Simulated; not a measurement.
# A point defect in Si: Te on a Si site, part 3 of 3

A defect calculation: Te on a Si site in Si, supercell of 32 sites, in the charges +2, +1, 0.

DFT PBE, scalar-relativistic, plane waves, PAW. Earlier steps stand in the parts before.

## (12) The log goes on: Te on a Si site (a), charge +1, atoms relaxed at the host's cell

The log, continued:

```text
SCF iter   4: F=—  HF=-26691.323293 eV  |F-HF|=—  |Δ(HF+E_count)|=   2.43e-4  Δρ=5.48e-6 (↑5.48e-6 ↓5.28e-6)  dr2=7.76e-7  dr2_m=1.10e-8  M=1.000 μB ∫|m|=1.108 μB  β_m=0.78  ethr=1.04e-8  ⟨swp⟩=2.0  Hψ=282  notcnv=0  defer=54
iter 5 did not close the SCF: its close was put off for a magnetic moment that had not settled (scf_convergence_deferred on its scf_iter line)
SCF iter   5: F=-26691.323294 eV  HF=-26691.323294 eV  |F-HF|=1.47e-8  |Δ(HF+E_count)|=   2.49e-7  Δρ=1.53e-6 (↑1.38e-6 ↓1.53e-6)  dr2=7.02e-8  dr2_m=2.03e-9  M=1.000 μB ∫|m|=1.108 μB  β_m=0.84  ethr=7.19e-11  ⟨swp⟩=13.0  Hψ=1157  notcnv=0
iter 6 did not close the SCF: its close was put off for a magnetic moment that had not settled (scf_convergence_deferred on its scf_iter line)
SCF iter   6: F=-26691.323294 eV  HF=-26691.323294 eV  |F-HF|=4.14e-9  |Δ(HF+E_count)|=   3.80e-8  Δρ=5.06e-7 (↑5.06e-7 ↓4.32e-7)  dr2=7.07e-9  dr2_m=1.90e-10  M=1.000 μB ∫|m|=1.108 μB  β_m=0.92  ethr=5.05e-11  ⟨swp⟩=2.0  Hψ=635  notcnv=0
SCF iter   7: F=-26691.323294 eV  HF=-26691.323294 eV  |F-HF|=1.96e-10  |Δ(HF+E_count)|=   6.45e-9  Δρ=9.81e-8 (↑9.38e-8 ↓9.81e-8)  dr2=3.82e-10  dr2_m=3.78e-12  M=1.000 μB ∫|m|=1.108 μB  ethr=5.09e-12  ⟨swp⟩=1.0  Hψ=493  notcnv=0
SCF 4 converged in 7 iterations: F = -26691.323294 eV  dr2 = 3.82e-10
relax step   4: F+E_penalty+E_count = -26691.32329355 eV  Δ(F+E_penalty+E_count) = -1.862e-3 eV  max|allowed force component| = 1.861e-2 eV/Å  Δτ_max = 0.0277 Å  (7 SCF iters, accepted)
SCF converged after 7 iterations
Magnetization: 1.0000 μB (70.0000 up, 69.0000 down)
Absolute magnetization: 1.1125 μB (∫|ρ↑−ρ↓|, with the PAW one-centre terms)
Spin contamination: 0.0010 ħ² per cell (⟨S²⟩ above its minimum at these occupations)
Per-site moments (μB) at R_I (Å): [(0.04063361039674621, 1.1168743210691106), (0.014859318616310365, 0.9622819911853224), (0.020408927448865608, 0.9805770496726252), (0.017024569795699596, 0.9612643762131833), (0.01696747434219096, 0.9615355261372676), (0.014358185856704743, 0.9626902000658324), (0.014328977905213168, 0.9623772296036567), (0.020433186257984508, 0.9801263932198533), (0.014772547458832717, 0.9622584821259813), (0.014338924323343856, 0.9625688661456854), (0.020418237423080566, 0.9801902227494024), (0.014777234359706607, 0.962248280208633), (0.014327329499687975, 0.9623947630093312), (0.01702723542498201, 0.9612730497607824), (0.014365018562801379, 0.9628587156173434), (0.01434334138273302, 0.9624480827282532), (0.01864743277643927, 0.9625688661456854), (0.014690393045553501, 0.9622819911853224), (0.014702560986749937, 0.9623744857452806), (0.01474391683210878, 0.9692981700568986), (0.014551821002164, 0.9692438051225626), (0.016040182468454095, 0.9615355261372676), (0.018576403721139518, 0.9623772296036567), (0.014695548637001192, 0.9622962666021453), (0.01052461597183458, 0.9667404081534925), (0.014694403957440713, 0.9623729869625157), (0.014539368221559011, 0.9692684860509465), (0.014758756611001766, 0.962248280208633), (0.01863546589154804, 0.9623947630093312), (0.015921409669813244, 0.9612730497607824), (0.0147611587457838, 0.9622584821259813), (0.015933473715816045, 0.9612643762131833)]
Free energy (F): -26691.323294 eV
Harris-Foulkes:  -26691.323294 eV  (|F-HF|=1.96e-10)
Internal energy: -26691.323294 eV  (E = F + TS)
E sigma→0 (E₀):  -26691.323294 eV
Fermi energy:    6.367707 eV
--- Per-component energies (eV) ---
  E_band       = -140.645000
  E_kinetic    = 1421.482870
  E_local      = -2759.607776  (includes V_loc(G=0)·N_el)
  E_nonlocal   = 487.387408
  E_hartree    = 1352.497307
  E_xc         = -1823.845747
  E_vxc        = -1538.747330  (∫ρ·V_xc dr)
  E_paw        = -20557.715828  (= ΣΔE_a)
  E_vpaw       = -456.154958  (= ΣTr[D̂ρ^β])
  E_aug_tail   = -0.000003  (compensation charges beyond the density's cutoff)
  E_ewald      = -4811.521524
  E_smearing   = -0.000000  (= −TS)
  E_closure    = -0.000000  (closes the sum)
  E_deformation_potential = 12.613704  (in the stress; not in F)
  Σ components = -26691.323294   (vs F -26691.323294, Δ=0.00e0)
--- Forces (eV/Å), atoms counted from 1 ---
  atom   1  Te     0.01191700    -0.00535488     0.00397879
  atom   2  Si     0.00094987    -0.00491529     0.00370719
  atom   3  Si     0.00789915    -0.00222810     0.00236021
  atom   4  Si     0.00615056    -0.00216837     0.00119123
  atom   5  Si     0.00642219    -0.00634094     0.00576079
  atom   6  Si     0.00430314    -0.00181984     0.00274851
  atom   7  Si     0.00665409     0.00060861     0.00377973
  atom   8  Si     0.00872521    -0.00497469     0.00382029
  atom   9  Si     0.00202603    -0.00447230    -0.00174586
  atom  10  Si     0.00607244    -0.00182446     0.00674021
  atom  11  Si     0.00919461    -0.00498251     0.00530679
  atom  12  Si     0.00156473     0.00117336     0.00634362
  atom  13  Si     0.00712136    -0.00429081     0.00445969
  atom  14  Si     0.00649063     0.00081702     0.00152066
  atom  15  Si     0.00660881    -0.00080681     0.00180110
  atom  16  Si     0.00530819    -0.00181337     0.00072975
  atom  17  Si    -0.00737710     0.00434136    -0.00225890
  atom  18  Si    -0.00402369    -0.00026413    -0.00653277
  atom  19  Si    -0.00035766     0.00604956    -0.00076929
  atom  20  Si    -0.00724911     0.00240516    -0.00218542
  atom  21  Si    -0.00525801     0.00282882    -0.00713315
  atom  22  Si    -0.00111090    -0.00024882     0.00105310
  atom  23  Si    -0.01860600    -0.00035973    -0.00192434
  atom  24  Si    -0.00347039     0.00648322    -0.00105283
  atom  25  Si    -0.00511455     0.01370501    -0.01290077
  atom  26  Si     0.00001551     0.00118586    -0.00643756
  atom  27  Si    -0.00470303     0.00510434    -0.00281074
  atom  28  Si    -0.00866368    -0.00056347     0.00022141
  atom  29  Si    -0.00921662     0.00361865    -0.01047494
  atom  30  Si    -0.00715664    -0.00236781    -0.00205941
  atom  31  Si    -0.00924223    -0.00019783    -0.00002672
  atom  32  Si    -0.00587440     0.00167284     0.00278944
  max |Σ_I F_I| component: 4.71e-7 eV/Å
--- Charged-cell corrections in eV (Makov–Payne, q = +1.000 e, ε = 12.982) ---
  F (periodic)     = -26691.323294  (uncorrected; the corrections below are reported, never added to it)
  E_corr1          = +0.184483  (monopole, q²α_M/2εL)
  F Makov-Payne    = -26691.138811  (F + E_corr1; no measured alignment; for a localised charge, not one spread in a band: unchecked)
  no potential alignment in this run, which stands beside a crystal: run the host's input off dft write-host-input, and read the two finished runs by dft place-levels (neither reads a slab, a wire or a sheet, whose cell leaves a vacuum)
--- Band table (eV) ---
[... 2 lines left out ...]
--- Relaxed structure (4 steps of the walk, 4 accepted, 0 SCFs on fresh bases) ---
  F+E_penalty+E_count = -26691.32329355 eV   max|allowed force component| = 1.861e-2 eV/Å
  atoms:
    - { symbol: Te, position: [0.5004437744702536, 0.7496148877187693, 1.0272050322221948] }
    - { symbol: Si, position: [0.24131707016542117, 0.7495868987125252, 0.2451049492441654] }
    - { symbol: Si, position: [-0.004987857956251576, 0.7495575731944049, 0.5053166225904021] }
    - { symbol: Si, position: [0.5000238537569957, 0.994082771338147, 0.7349448430797143] }
    - { symbol: Si, position: [0.7450672747795672, 0.7495819067690821, 0.7347432255012252] }
    - { symbol: Si, position: [0.250337366228205, 1.003545755843126, 0.9945900321037286] }
    - { symbol: Si, position: [0.004112038808632923, -0.0006502587056160386, 0.2444148379425305] }
    - { symbol: Si, position: [0.5002424888438373, 0.24479736925035384, 0.5054593512969661] }
    - { symbol: Si, position: [0.7589452074313937, 0.008557514491609214, 0.5040836078761343] }
    - { symbol: Si, position: [0.24611343435352528, 0.24544663540775613, 0.7402495834898375] }
    - { symbol: Si, position: [0.005112643021226326, 0.25444883693628106, 0.010290246681892226] }
    - { symbol: Si, position: [0.4999506856102909, 0.490343080136141, 0.24498981717495963] }
    - { symbol: Si, position: [0.7501827071430087, 0.25354256716783197, 0.24432496817908844] }
    - { symbol: Si, position: [0.25538295314644005, 0.5049189549729933, 0.49031269045579784] }
    - { symbol: Si, position: [-0.0037087143665690964, 0.4953909198852564, 0.7405077497805436] }
    - { symbol: Si, position: [0.7542304195725009, 0.4995926393061552, -0.005477956113362409] }
    - { symbol: Si, position: [0.22905132973459488, 0.4782562670875808, 0.7189310362523139] }
    - { symbol: Si, position: [0.0033019291892987246, 0.4996011321183026, -0.004783479603436197] }
    - { symbol: Si, position: [0.750001051021928, 0.5025222966634519, 0.24503207603702268] }
    - { symbol: Si, position: [0.24214955373670352, 0.7495217036277275, 0.49466311919887795] }
    - { symbol: Si, position: [0.5001324457642514, 0.49180265257340716, 0.49482368533552334] }
    - { symbol: Si, position: [-0.001930926039598783, 0.7494567683925156, 0.758999405938526] }
    - { symbol: Si, position: [0.7719679303034133, 0.7494891893330412, -0.010053157690478185] }
    - { symbol: Si, position: [0.25329381878282375, -0.00041295452758002274, 0.24522751863885467] }
    - { symbol: Si, position: [0.5001030381091618, 0.7494021091390786, 0.3715008767131704] }
    - { symbol: Si, position: [-0.0031193166932964866, -0.0034892056256068116, 0.49199632520254916] }
    - { symbol: Si, position: [0.7579865910084712, 0.007404415224919664, 0.7526475024190993] }
    - { symbol: Si, position: [0.2501534124489426, 0.25237454071459364, -0.005100581741220401] }
    - { symbol: Si, position: [0.5002776913075451, 0.020888759339057344, -0.009762458833548565] }
    - { symbol: Si, position: [0.0026561617454126073, 0.25183052285386665, 0.26136104215043654] }
    - { symbol: Si, position: [0.7472307934979231, 0.24658844831050059, 0.49201602379445536] }
    - { symbol: Si, position: [0.5002792923739477, 0.24710535275032747, 0.7589854772820361] }
--- Löwdin populations: 32 sites ---
  site symbol       q [e]    m [muB]
     0     Te     15.8046     0.0798
     1     Si      3.8938     0.0245
     2     Si      4.0280     0.0359
     3     Si      3.8961     0.0297
     4     Si      3.8963     0.0295
     5     Si      3.9008     0.0267
     6     Si      3.9008     0.0267
     7     Si      4.0278     0.0361
     8     Si      3.8935     0.0244
     9     Si      3.9010     0.0266
    10     Si      4.0278     0.0361
    11     Si      3.8935     0.0244
    12     Si      3.9011     0.0266
    13     Si      3.8960     0.0298
    14     Si      3.9008     0.0267
    15     Si      3.9007     0.0267
    16     Si      3.9102     0.0291
    17     Si      3.9382     0.0282
    18     Si      3.9383     0.0282
    19     Si      3.9275     0.0272
    20     Si      3.9271     0.0267
    21     Si      3.9311     0.0270
    22     Si      3.9103     0.0291
    23     Si      3.9384     0.0282
    24     Si      3.9998     0.0228
    25     Si      3.9381     0.0282
    26     Si      3.9274     0.0267
    27     Si      3.9386     0.0283
    28     Si      3.9100     0.0291
    29     Si      3.9313     0.0268
    30     Si      3.9386     0.0284
    31     Si      3.9314     0.0268
  spilling = 0.010080 (of n_electrons = 139.000000)
```

Run time: 25 s. Hardware: 4 threads of Intel Xeon at 2.70GHz, shared host; peak memory 0.87 GiB.

Step by step:

```csv
step,energy from step 1 (eV/cell),largest force component (eV/Å)
1,0.0000,0.7399
2,-0.0981,0.1621
3,-0.1083,0.0615
4,-0.1102,0.0186
```

Step 1 is the start.

Largest move: Si25, 0.05 Å.

Total moment 1.00 μB. The largest moments inside atomic spheres (μB): no single atom.

## (13) Relaxing the defect, charge +2

The start is the relaxed geometry of the nearest charge, nudged a little.

Contents of input.yaml:

```yaml
crystal:
  lattice:
    - [5.4700937543, 5.4700937543, -5.4700937543]
    - [-5.4700937543, 5.4700937543, 5.4700937543]
    - [5.4700937543, -5.4700937543, 5.4700937543]
  atoms:
    - { symbol: Te, position: [0.5002476326, 0.7498241507, 1.0312168122] }
    - { symbol: Si, position: [0.2413170702, 0.7495868987, 0.2451049492] }
    - { symbol: Si, position: [-0.004987858, 0.7495575732, 0.5053166226] }
    - { symbol: Si, position: [0.5000238538, 0.9940827713, 0.7349448431] }
    - { symbol: Si, position: [0.7450672748, 0.7495819068, 0.7347432255] }
    - { symbol: Si, position: [0.2503373662, 1.0035457558, 0.9945900321] }
    - { symbol: Si, position: [0.0041120388, -0.0006502587, 0.2444148379] }
    - { symbol: Si, position: [0.5002424888, 0.2447973693, 0.5054593513] }
    - { symbol: Si, position: [0.7589452074, 0.0085575145, 0.5040836079] }
    - { symbol: Si, position: [0.2461134344, 0.2454466354, 0.7402495835] }
    - { symbol: Si, position: [0.005112643, 0.2544488369, 0.0102902467] }
    - { symbol: Si, position: [0.4999506856, 0.4903430801, 0.2449898172] }
    - { symbol: Si, position: [0.7501827071, 0.2535425672, 0.2443249682] }
    - { symbol: Si, position: [0.2553829531, 0.504918955, 0.4903126905] }
    - { symbol: Si, position: [-0.0037087144, 0.4953909199, 0.7405077498] }
    - { symbol: Si, position: [0.7542304196, 0.4995926393, -0.0054779561] }
    - { symbol: Si, position: [0.2287083812, 0.4775339984, 0.7201081327] }
    - { symbol: Si, position: [0.0033019292, 0.4996011321, -0.0047834796] }
    - { symbol: Si, position: [0.750001051, 0.5025222967, 0.245032076] }
    - { symbol: Si, position: [0.2421495537, 0.7495217036, 0.4946631192] }
    - { symbol: Si, position: [0.5001324458, 0.4918026526, 0.4948236853] }
    - { symbol: Si, position: [-0.001930926, 0.7494567684, 0.7589994059] }
    - { symbol: Si, position: [0.7704088464, 0.7482032504, -0.0153764874] }
    - { symbol: Si, position: [0.2532938188, -0.0004129545, 0.2452275186] }
    - { symbol: Si, position: [0.5038444673, 0.7491958433, 0.3770032481] }
    - { symbol: Si, position: [-0.0031193167, -0.0034892056, 0.4919963252] }
    - { symbol: Si, position: [0.757986591, 0.0074044152, 0.7526475024] }
    - { symbol: Si, position: [0.2501534124, 0.2523745407, -0.0051005817] }
    - { symbol: Si, position: [0.5000883152, 0.0193632122, -0.0110817586] }
    - { symbol: Si, position: [0.0026561617, 0.2518305229, 0.2613610422] }
    - { symbol: Si, position: [0.7472307935, 0.2465884483, 0.4920160238] }
    - { symbol: Si, position: [0.5002792924, 0.2471053528, 0.7589854773] }
  host:
    lattice:
      - [0.0, 2.7350468771, 2.7350468771]
      - [2.7350468771, 0.0, 2.7350468771]
      - [2.7350468771, 2.7350468771, 0.0]
    atoms:
      - { symbol: Si, position: [0.75, 0.75, 0.75] }
      - { symbol: Si, position: [0.5, 0.5, 0.5] }
total_charge: 2
basis:
  ecutwfc: 420
  xc_grid: 2
kpoints:
  mp_grid: { grid: [1, 1, 1], shift: [0.0, 0.0, 0.0] }
hamiltonian:
  xc: pbe
scf:
  occupations: { method: gaussian, width: 0.01 }
output:
  forces: true
  stress: false
  eigenvalues: true
  charged_corrections:
    defect_position: [0.5, 0.75, 1.0]
    epsilon: [[12.9823, 0.0, 0.0], [0.0, 12.9823, 0.0], [0.0, 0.0, 12.9823]]
relax:
  adjacent_minimum: "off"
  f_tol: 0.025
  max_steps: 45
```

The run is started by

```
$ dft run input.yaml --threads 4 --pin off --max-ram 8192MiB --backend cpu --events-out ev --progress --plain --runs-dir out
```

The program printed, shortened:

```text
Warning: RAYON_NUM_THREADS=4 ignored (pool sized by the plan → 4); use --threads N
[...]
[... 4 set-up lines as earlier in the session ...]
[...]
Crystal: 32 atoms, lattice volume = 654.703 Å³
[...]
relax step   3: F+E_penalty+E_count = -26697.70918785 eV  Δ(F+E_penalty+E_count) = -1.232e-2 eV  max|allowed force component| = 6.218e-2 eV/Å  Δτ_max = 0.0322 Å  (5 SCF iters, dr2 threshold 1.83e-6 eV, accepted)
[...]
relax step   4: F+E_penalty+E_count = -26697.71066890 eV  Δ(F+E_penalty+E_count) = -1.481e-3 eV  max|allowed force component| = 2.799e-2 eV/Å  Δτ_max = 0.0267 Å  (5 SCF iters, accepted)
SCF iter   1: F=—  HF=-26697.710945 eV  |F-HF|=—  |Δ(HF+E_count)|=         —  Δρ=1.77e-4  dr2=2.16e-4  ethr=1.73e-6  ⟨swp⟩=3.0  Hψ=199  notcnv=0  defer=26
[...]
```

## (14) More of the same log: Te on a Si site (a), charge +2, atoms relaxed at the host's cell

Output, continued, shortened:

```text
SCF iter   2: F=—  HF=-26697.710889 eV  |F-HF|=—  |Δ(HF+E_count)|=   5.63e-5  Δρ=9.31e-5  dr2=4.27e-5  ethr=1.56e-7  ⟨swp⟩=2.0  Hψ=118  notcnv=0  defer=26
[...]
SCF iter   4: F=-26697.711144 eV  HF=-26697.711144 eV  |F-HF|=2.08e-8  |Δ(HF+E_count)|=   3.46e-8  Δρ=3.56e-6  dr2=8.61e-8  ethr=7.25e-11  ⟨swp⟩=12.0  Hψ=582  notcnv=0
[...]
    - { symbol: Si, position: [0.24981782773070854, 0.2521622303095576, -0.004219851910742698] }
    - { symbol: Si, position: [0.5002762184634038, 0.019514841547749212, -0.009484103997130539] }
    - { symbol: Si, position: [0.003421847943382735, 0.25250603397954824, 0.2668318693951928] }
    - { symbol: Si, position: [0.7470239068003037, 0.2466453433122465, 0.49300940393873] }
    - { symbol: Si, position: [0.5002836293030064, 0.24618793099758232, 0.7636382403845754] }
```

Wall time 16 s (4 threads of Intel Xeon at 2.70GHz, shared host); peak memory 0.66 GiB.

The steps of the relaxation:

```csv
step,energy from step 1 (eV/cell),largest force component (eV/Å)
1,0.0000,0.6813
2,-0.1012,0.1713
3,-0.1136,0.0622
4,-0.1150,0.0280
5,-0.1155,0.0099
```

Step 1 is the start.

The atom that moved most is Si25, by 0.07 Å.

## (15) Energies of the defect

| charge | E(defect cell) - E(host) (eV) | image and alignment correction (eV) | over the neutral state, Fermi level at the valence top (eV) | formation energy (eV) | moment over the host's (μB) | largest move (Å) | neighbours |
| --- | --- | --- | --- | --- | --- | --- | --- |
| +2 | -6356.521 | 1.264 | 0.538 | 0.90 | 0.00 | 1.16 | 3 Si at 2.70 Å |
| +1 | -6350.133 | 0.573 | 0.229 | 0.59 | 1.00 | 1.17 | 3 Si at 2.71 Å |
| 0 | -6343.784 | 0.000 | 0.000 | 0.37 | 0.00 | 1.18 | 3 Si at 2.72 Å |

Atoms are taken from and returned to the elements' standard states: Si -635.809 eV, Te -6979.958 eV an atom at this level. Charged cells are corrected for image charges with the static dielectric tensor and aligned with the host's potential at far atoms (dft place-levels); the valence top of the host lies at 6.005 eV on the runs' scale, and no band-filling term is added.

```csv
Fermi level (eV),charge +2,charge +1,charge 0
0.00,0.90,0.59,0.37
0.15,1.21,0.75,0.37
0.30,1.51,0.90,0.37
0.46,1.82,1.05,0.37
0.61,2.12,1.20,0.37
```

## (16) Results

The summary covers parts 1 to 3. Changes of volume or cell count from the first structure of part 1.

| quantity | value |
| --- | --- |
| relaxed cell (conventional) | a = 5.470 Å, b = 5.470 Å, c = 5.470 Å, α = 90.00°, β = 90.00°, γ = 90.00° |
| space group (0.01 Å) | Fd-3m (No. 227) |
| volume | 20.46 Å³/atom |
| host gap | 0.61 eV |
| formation energy, neutral (Γ alone, not converged) | 0.37 eV |
| nearest atoms after relaxation, one image of each, neutral | 3 Si at 2.72 Å |
| level (+2/+1) above the valence top | -0.31 eV (outside the gap) |
| level (+1/0) above the valence top | -0.23 eV (outside the gap) |
| step 4, run with preconditioner resta, n_extra_bands 2 (against step 3) | 0.0 meV/atom |

Relaxation raised the volume by 1.5 %. The zone centre alone is far too coarse a mesh for this cell, so these numbers show that error and are not the defect's properties. Spin polarisation was off in the neutral run, so a moment could not show there. Among the charges computed the stable one is 0 at the valence top and stays so across the gap of 0.61 eV. In charges +2 and +1 the extra carrier would gain by moving to a band edge of the host at this level and cell size; a small cell and a semilocal functional both favour that, so a real bound level isn't ruled out. The alignment term, up to 0.53 eV here, is marked as doubtful by the program in a cell of this size. Levels are placed in the host's Kohn-Sham gap, which is usually too small at this level and squeezes them. With 32 host sites the defect feels its images, so energies are good to tenths of an eV at best. Other minima may exist. Spin-orbit coupling is left out, which matters for the bands of Te.
